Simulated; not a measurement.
# NbRh: single points about a listed cell

A set of self-consistent runs on NbRh under moves of single atoms, further strains and shifts, distortions that keep the symmetry, other functionals, to map its energy surface near the listed cell.

Method: DFT PBE, scalar-relativistic, plane waves, PAW.

2 further runs of the same task are left out: 1 for a known fault of the program, 1 set aside as unsound or not needed.

### Step 1. The structure to begin with

Symmetry: P4/mmm, No. 123, tetragonal system. Conventional cell: a = 2.842 Å, b = 2.842 Å, c = 3.809 Å, α = 90.00°, β = 90.00°, γ = 90.00°. Nb (site symmetry 4/mmm) is surrounded by 8 Rh at 2.77 Å and 4 Nb at 2.84 Å. Rh (site symmetry 4/mmm) has 8 Nb at 2.77 Å and 4 Rh at 2.84 Å as nearest neighbours.

Structure file:

```cif
data_structure
_symmetry_space_group_name_H-M 'P4/mmm'
_symmetry_Int_Tables_number 123
_cell_length_a 2.8420
_cell_length_b 2.8420
_cell_length_c 3.8090
_cell_angle_alpha 90.000
_cell_angle_beta 90.000
_cell_angle_gamma 90.000
_cell_volume 30.77
loop_
_atom_site_label
_atom_site_type_symbol
_atom_site_symmetry_multiplicity
_atom_site_Wyckoff_symbol
_atom_site_fract_x
_atom_site_fract_y
_atom_site_fract_z
_atom_site_occupancy
Nb1 Nb 1 a 0.00000 0.00000 0.00000 1
Rh1 Rh 1 d 0.50000 0.50000 0.50000 1
```

The structure comes from the Crystallography Open Database.

### Step 2. A distortion of lower symmetry

Against the listed cell: strain xx, yy, zz, yz, xz, xy = +4.0, +4.0, +3.3, +1.0, -1.0, +0.6 %; atoms moved by 0.03 Å root mean square, at most 0.03 Å.

input.yaml reads:

```yaml
crystal:
  lattice:
    - [2.95656102, 0.01622782, -0.02842]
    - [0.01622782, 2.95656102, 0.02842]
    - [-0.03809, 0.03809, 3.9335543]
  atoms:
    - { symbol: Nb, position: [-0.0047608305, 0.0047608305, -0.0060660216] }
    - { symbol: Rh, position: [0.5047608305, 0.4952391695, 0.5060660216] }
basis:
  ecutwfc: 420
kpoints:
  mp_grid: { grid: [12, 12, 10] }
hamiltonian:
  xc: pbe
scf:
  occupations: { method: gaussian, width: 0.1 }
output:
  forces: true
  stress: true
  eigenvalues: true
```

Command:

```sh
dft run input.yaml --threads 1 --pin off --max-ram 1331MiB --backend cpu --events-out ev --progress --plain --runs-dir out
```

What it wrote, cut to the lines that bear on the results:

```text
Warning: RAYON_NUM_THREADS=1 ignored (pool sized by the plan → 1); use --threads N
[...]
Pseudopotentials: kind: paw
Pseudopotential: Nb, paw, valence charge 13, recommended cutoff 420 eV (normal), Nb.paw
Pseudopotential: Rh, paw, valence charge 17, recommended cutoff 420 eV (normal), Rh.paw
Functional definition: PBE
[...]
Crystal: 2 atoms, lattice volume = 34.377 Å³
Basis set: ecut = 420 eV, 649 PW (Γ), exchange–correlation on 40×40×54 points (8 copies of the dense FFT grid, shifted against one another)
Bands: 19, of which v1, the nominal top of the filled ones, is band 15 counted from 1 (14 counted from 0)
Symmetry: 2 space group operations
Space group: Cm (ITA 8), of the structure as read, at distance tolerance 3.3e-5 Å
k-points: 398 of 1440 (time reversal used)
[...]
SCF iter   1: F=—  HF=-10955.885363 eV  |F-HF|=—  |Δ(HF+E_count)|=         —  Δρ=1.02e-2  dr2=5.58e-2  ethr=1.77e-3  ⟨swp⟩=4.2  Hψ=30066  notcnv=0
[...]
SCF iter   6: F=-10955.880961 eV  HF=-10955.880961 eV  |F-HF|=3.99e-9  |Δ(HF+E_count)|=   6.20e-8  Δρ=6.04e-6  dr2=9.47e-9  ethr=3.33e-10  ⟨swp⟩=3.3  Hψ=28698  notcnv=0
[...]
SCF converged after 6 iterations
Free energy (F): -10955.880961 eV
[...]
E sigma→0 (E₀):  -10955.876611 eV
Entropy (-TS):   -0.008701 eV (-4.350 meV/atom)
Fermi energy:    18.138314 eV
[...]
--- Forces (eV/Å), atoms counted from 1 ---
  atom   1  Nb     0.09052773    -0.09052773     0.25729756
  atom   2  Rh    -0.09051580     0.09051580    -0.25727754
[...]
--- Stress (GPa, compression-positive) ---
      -14.734409      -0.269162       1.684262
       -0.269162     -14.734409      -1.684262
        1.684263      -1.684263     -13.390898
  P = ⅓ Tr σ = -14.2866 GPa (-142.866 kbar)
--- Band table (eV; the first three rows and the last of 398) ---
  k-point 0: bands = ["-60.1935", "-36.9756", "-28.1226", "-27.9814", "-27.9750", "-13.0343", "-12.6334", "-12.6244", "11.4650", "13.3480", "13.7852", "16.0456", "16.1397", "17.3697", "17.4097", "19.1212", "21.5738", "21.6436", "21.8827"]
[...]
```

Wall time 33 s (1 thread of an x86-64 CPU, shared host); peak memory 0.56 GiB.

### Step 3. Changing settings: n_extra_bands 32

input.yaml, as its differences from that of step 2:

```diff
@@ -16,5 +16,6 @@
   occupations: { method: gaussian, width: 0.1 }
+  n_extra_bands: 32
 output:
   forces: true
+  eigenvalues: true
   stress: true
-  eigenvalues: true
```

Command:

```sh
dft run input.yaml --threads 1 --pin off --max-ram 1331MiB --backend cpu --events-out ev --progress --plain --runs-dir out
```

What it wrote, cut to the lines that bear on the results:

```text
Warning: RAYON_NUM_THREADS=1 ignored (pool sized by the plan → 1); use --threads N
scf.n_extra_bands = 32 over 15 filled bands (N_el = 30.0): the run solves 47 bands
[...]
[... 4 set-up lines as earlier in the session ...]
[...]
Crystal: 2 atoms, lattice volume = 34.377 Å³
Basis set: ecut = 420 eV, 649 PW (Γ), exchange–correlation on 40×40×54 points (8 copies of the dense FFT grid, shifted against one another)
Bands: 47, of which v1, the nominal top of the filled ones, is band 15 counted from 1 (14 counted from 0)
[... 2 set-up lines as earlier in the session ...]
k-points: 398 of 1440 (time reversal used)
[...]
SCF iter   1: F=—  HF=-10955.886669 eV  |F-HF|=—  |Δ(HF+E_count)|=         —  Δρ=1.02e-2  dr2=5.53e-2  ethr=1.77e-3  ⟨swp⟩=4.6  Hψ=76178  notcnv=0  defer=6722
[...]
SCF iter   6: F=-10955.880961 eV  HF=-10955.880961 eV  |F-HF|=2.74e-9  |Δ(HF+E_count)|=   1.93e-8  Δρ=5.20e-6  dr2=7.94e-9  ethr=3.33e-10  ⟨swp⟩=10.7  Hψ=106797  notcnv=0
[...]
SCF converged after 6 iterations
Free energy (F): -10955.880961 eV
[...]
E sigma→0 (E₀):  -10955.876611 eV
Entropy (-TS):   -0.008701 eV (-4.350 meV/atom)
Fermi energy:    18.138320 eV
[...]
--- Forces (eV/Å), atoms counted from 1 ---
  atom   1  Nb     0.09052664    -0.09052664     0.25729447
  atom   2  Rh    -0.09051870     0.09051870    -0.25728336
[...]
--- Stress (GPa, compression-positive) ---
      -14.734277      -0.269164       1.684261
       -0.269164     -14.734277      -1.684261
        1.684262      -1.684262     -13.390893
  P = ⅓ Tr σ = -14.2865 GPa (-142.865 kbar)
--- Band table (eV; the first three rows and the last of 398) ---
[...]
```

Run time: 66 s. Hardware: 1 thread of an x86-64 CPU, shared host; peak memory 0.83 GiB.

| run | ending | energy change | pressure (GPa) | gap (eV) | force (eV/Å) | cycles | time |
| --- | --- | --- | --- | --- | --- | --- | --- |
| step 2 | converged | 0 | -14.3 | 0.00 | 0.29 | 6 | 33 s |
| variant | converged | 0.0 meV/atom | -14.3 | 0.00 | 0.29 | 6 | 66 s |

Energy and cycle count are those of the reference, so the change (band count) left the result and the number of cycles as they were. Cost: 66 s against 33 s.

### Step 4. Functional and cell changed: r2SCAN

The change: strain xx, yy, zz, yz, xz, xy = -3.7, -3.7, -3.7, +0.0, +0.0, +0.0 %.

input.yaml reads:

```yaml
crystal:
  lattice:
    - [2.7365618, 0.0, 0.0]
    - [0.0, 2.7365618, 0.0]
    - [0.0, 0.0, 3.6676861]
  atoms:
    - { symbol: Nb, position: [0.0, 0.0, 0.0] }
    - { symbol: Rh, position: [0.5, 0.5, 0.5] }
basis:
  ecutwfc: 500
kpoints:
  mp_grid: { grid: [14, 14, 12] }
hamiltonian:
  xc: r2scan
scf:
  occupations: { method: gaussian, width: 0.1 }
output:
  forces: true
  stress: true
  eigenvalues: true
```

Command:

```sh
dft run input.yaml --threads 1 --pin off --max-ram 1331MiB --backend cpu --events-out ev --progress --plain --runs-dir out
```

What it wrote, cut to the lines that bear on the results:

```text
Warning: RAYON_NUM_THREADS=1 ignored (pool sized by the plan → 1); use --threads N
[...]
[... 1 set-up line as earlier in the session ...]
Pseudopotential: Nb, paw, valence charge 13, recommended cutoff 500 eV (meta_gga), Nb.paw
Pseudopotential: Rh, paw, valence charge 17, recommended cutoff 500 eV (meta_gga), Rh.paw
Functional definition: r2SCAN
[...]
Crystal: 2 atoms, lattice volume = 27.466 Å³
Basis set: ecut = 500 eV, 657 PW (Γ), exchange–correlation on 80×80×108 points (64 copies of the dense FFT grid, shifted against one another)
Bands: 19, of which v1, the nominal top of the filled ones, is band 15 counted from 1 (14 counted from 0)
Symmetry: 16 space group operations
Space group: P4/mmm (ITA 123), of the structure as read, at distance tolerance 3.0e-5 Å
k-points: 252 of 2352
[...]
SCF iter   1: F=—  HF=-10979.389695 eV  |F-HF|=—  |Δ(HF+E_count)|=         —  Δρ=2.00e-2  dr2=1.99e-1  dr2_τ=4.42e-2  ethr=1.77e-3  ⟨swp⟩=4.8  Hψ=20210  notcnv=0
[...]
SCF iter   7: F=-10979.378577 eV  HF=-10979.378577 eV  |F-HF|=3.23e-9  |Δ(HF+E_count)|=   1.39e-8  Δρ=5.91e-6  dr2=7.40e-9  dr2_τ=8.63e-10  ethr=3.33e-10  ⟨swp⟩=4.0  Hψ=15192  notcnv=0
[...]
SCF converged after 7 iterations
Free energy (F): -10979.378577 eV
[...]
E sigma→0 (E₀):  -10979.375546 eV
Entropy (-TS):   -0.006063 eV (-3.032 meV/atom)
Fermi energy:    23.585017 eV
[...]
--- Forces (eV/Å), atoms counted from 1 ---
  atom   1  Nb     0.00000000     0.00000000     0.00000000
  atom   2  Rh    -0.00000000    -0.00000000     0.00000000
[...]
--- Stress (GPa, compression-positive) ---
       38.683840       0.000000       0.000000
        0.000000      38.683840       0.000000
        0.000000       0.000000      43.897662
  P = ⅓ Tr σ = 40.4218 GPa (404.218 kbar)
--- Band table (eV; the first three rows and the last of 252) ---
  k-point 0: bands = ["-57.4652", "-33.0001", "-24.6913", "-24.3740", "-24.3740", "-8.3774", "-7.6353", "-7.6353", "15.7010", "16.8370", "17.3815", "20.7511", "20.7511", "22.3467", "22.6680", "25.0489", "28.5737", "28.5737", "28.9208"]
[...]
```

Wall time 30 s (1 thread of an x86-64 CPU, shared host); peak memory 0.49 GiB.

### Step 5. A change within the space group

The change: strain xx, yy, zz, yz, xz, xy = +1.2, +1.2, -4.8, +0.0, +0.0, +0.0 %.

input.yaml reads:

```yaml
crystal:
  lattice:
    - [2.87621768, 0.0, 0.0]
    - [0.0, 2.87621768, 0.0]
    - [0.0, 0.0, 3.62632036]
  atoms:
    - { symbol: Nb, position: [0.0, 0.0, 0.0] }
    - { symbol: Rh, position: [0.5, 0.5, 0.5] }
basis:
  ecutwfc: 420
kpoints:
  mp_grid: { grid: [14, 14, 12] }
hamiltonian:
  xc: pbe
scf:
  occupations: { method: gaussian, width: 0.1 }
output:
  forces: true
  stress: true
  eigenvalues: true
```

Command:

```sh
dft run input.yaml --threads 1 --pin off --max-ram 1331MiB --backend cpu --events-out ev --progress --plain --runs-dir out
```

What it wrote, cut to the lines that bear on the results:

```text
Warning: RAYON_NUM_THREADS=1 ignored (pool sized by the plan → 1); use --threads N
[...]
[... 4 set-up lines as earlier in the session ...]
[...]
Crystal: 2 atoms, lattice volume = 29.999 Å³
Basis set: ecut = 420 eV, 593 PW (Γ), exchange–correlation on 40×40×50 points (8 copies of the dense FFT grid, shifted against one another)
Bands: 19, of which v1, the nominal top of the filled ones, is band 15 counted from 1 (14 counted from 0)
[... 1 set-up line as earlier in the session ...]
Space group: P4/mmm (ITA 123), of the structure as read, at distance tolerance 3.1e-5 Å
k-points: 252 of 2352
[...]
SCF iter   1: F=—  HF=-10955.882555 eV  |F-HF|=—  |Δ(HF+E_count)|=         —  Δρ=6.06e-3  dr2=9.03e-3  ethr=1.77e-3  ⟨swp⟩=4.4  Hψ=19243  notcnv=0
[...]
SCF iter   6: F=-10955.883171 eV  HF=-10955.883171 eV  |F-HF|=4.75e-10  |Δ(HF+E_count)|=   5.06e-8  Δρ=5.21e-6  dr2=3.19e-9  ethr=3.33e-10  ⟨swp⟩=4.5  Hψ=15739  notcnv=0
[...]
SCF converged after 6 iterations
Free energy (F): -10955.883171 eV
[...]
E sigma→0 (E₀):  -10955.879236 eV
Entropy (-TS):   -0.007870 eV (-3.935 meV/atom)
Fermi energy:    21.473733 eV
[...]
--- Forces (eV/Å), atoms counted from 1 ---
  atom   1  Nb    -0.00000000    -0.00000000     0.00000000
  atom   2  Rh     0.00000000    -0.00000000     0.00000000
[...]
--- Stress (GPa, compression-positive) ---
       10.674337       0.000000       0.000000
        0.000000      10.674337       0.000000
        0.000000       0.000000      24.940535
  P = ⅓ Tr σ = 15.4297 GPa (154.297 kbar)
--- Band table (eV; the first three rows and the last of 252) ---
  k-point 0: bands = ["-57.2496", "-33.4627", "-25.2029", "-25.0442", "-25.0442", "-9.5491", "-9.0720", "-9.0720", "14.1235", "15.5804", "16.0092", "18.8130", "18.8130", "20.2280", "20.8016", "22.8380", "25.5789", "25.5789", "25.6888"]
[...]
```

Run time: 12 s. Hardware: 1 thread of an x86-64 CPU, shared host; peak memory 0.43 GiB.

### Step 6. A change within the space group

The change: strain xx, yy, zz, yz, xz, xy = +0.7, +0.7, -5.3, +0.0, +0.0, +0.0 %.

input.yaml, as its differences from that of step 5:

```diff
@@ -2,5 +2,5 @@
   lattice:
-    - [2.87621768, 0.0, 0.0]
-    - [0.0, 2.87621768, 0.0]
-    - [0.0, 0.0, 3.62632036]
+    - [2.86087088, 0.0, 0.0]
+    - [0.0, 2.86087088, 0.0]
+    - [0.0, 0.0, 3.60575176]
   atoms:
```

Command:

```sh
dft run input.yaml --threads 1 --pin off --max-ram 1331MiB --backend cpu --events-out ev --progress --plain --runs-dir out
```

What it wrote, cut to the lines that bear on the results:

```text
Warning: RAYON_NUM_THREADS=1 ignored (pool sized by the plan → 1); use --threads N
[...]
[... 4 set-up lines as earlier in the session ...]
[...]
Crystal: 2 atoms, lattice volume = 29.512 Å³
Basis set: ecut = 420 eV, 577 PW (Γ), exchange–correlation on 40×40×50 points (8 copies of the dense FFT grid, shifted against one another)
Bands: 19, of which v1, the nominal top of the filled ones, is band 15 counted from 1 (14 counted from 0)
[... 2 set-up lines as earlier in the session ...]
k-points: 252 of 2352
[...]
SCF iter   1: F=—  HF=-10955.827575 eV  |F-HF|=—  |Δ(HF+E_count)|=         —  Δρ=5.89e-3  dr2=8.04e-3  ethr=1.77e-3  ⟨swp⟩=4.3  Hψ=19245  notcnv=0
[...]
SCF iter   6: F=-10955.828275 eV  HF=-10955.828275 eV  |F-HF|=7.17e-10  |Δ(HF+E_count)|=   6.10e-8  Δρ=5.16e-6  dr2=2.98e-9  ethr=3.27e-10  ⟨swp⟩=2.4  Hψ=17457  notcnv=0
[...]
SCF converged after 6 iterations
Free energy (F): -10955.828275 eV
[...]
E sigma→0 (E₀):  -10955.824511 eV
Entropy (-TS):   -0.007527 eV (-3.763 meV/atom)
Fermi energy:    21.892822 eV
[...]
--- Forces (eV/Å), atoms counted from 1 ---
  atom   1  Nb    -0.00000000     0.00000000     0.00000000
  atom   2  Rh     0.00000000    -0.00000000    -0.00000000
[...]
--- Stress (GPa, compression-positive) ---
       15.257447      -0.000000       0.000000
       -0.000000      15.257447      -0.000000
        0.000000      -0.000000      30.411553
  P = ⅓ Tr σ = 20.3088 GPa (203.088 kbar)
--- Band table (eV; the first three rows and the last of 252) ---
  k-point 0: bands = ["-56.8668", "-33.0186", "-24.8271", "-24.6592", "-24.6592", "-9.1090", "-8.6131", "-8.6131", "14.4754", "15.8660", "16.3005", "19.1722", "19.1722", "20.6223", "21.2022", "23.2892", "26.0900", "26.0900", "26.1967"]
[...]
```

Wall time 14 s (1 thread of an x86-64 CPU, shared host); peak memory 0.42 GiB.

[end of part 1 of 2]
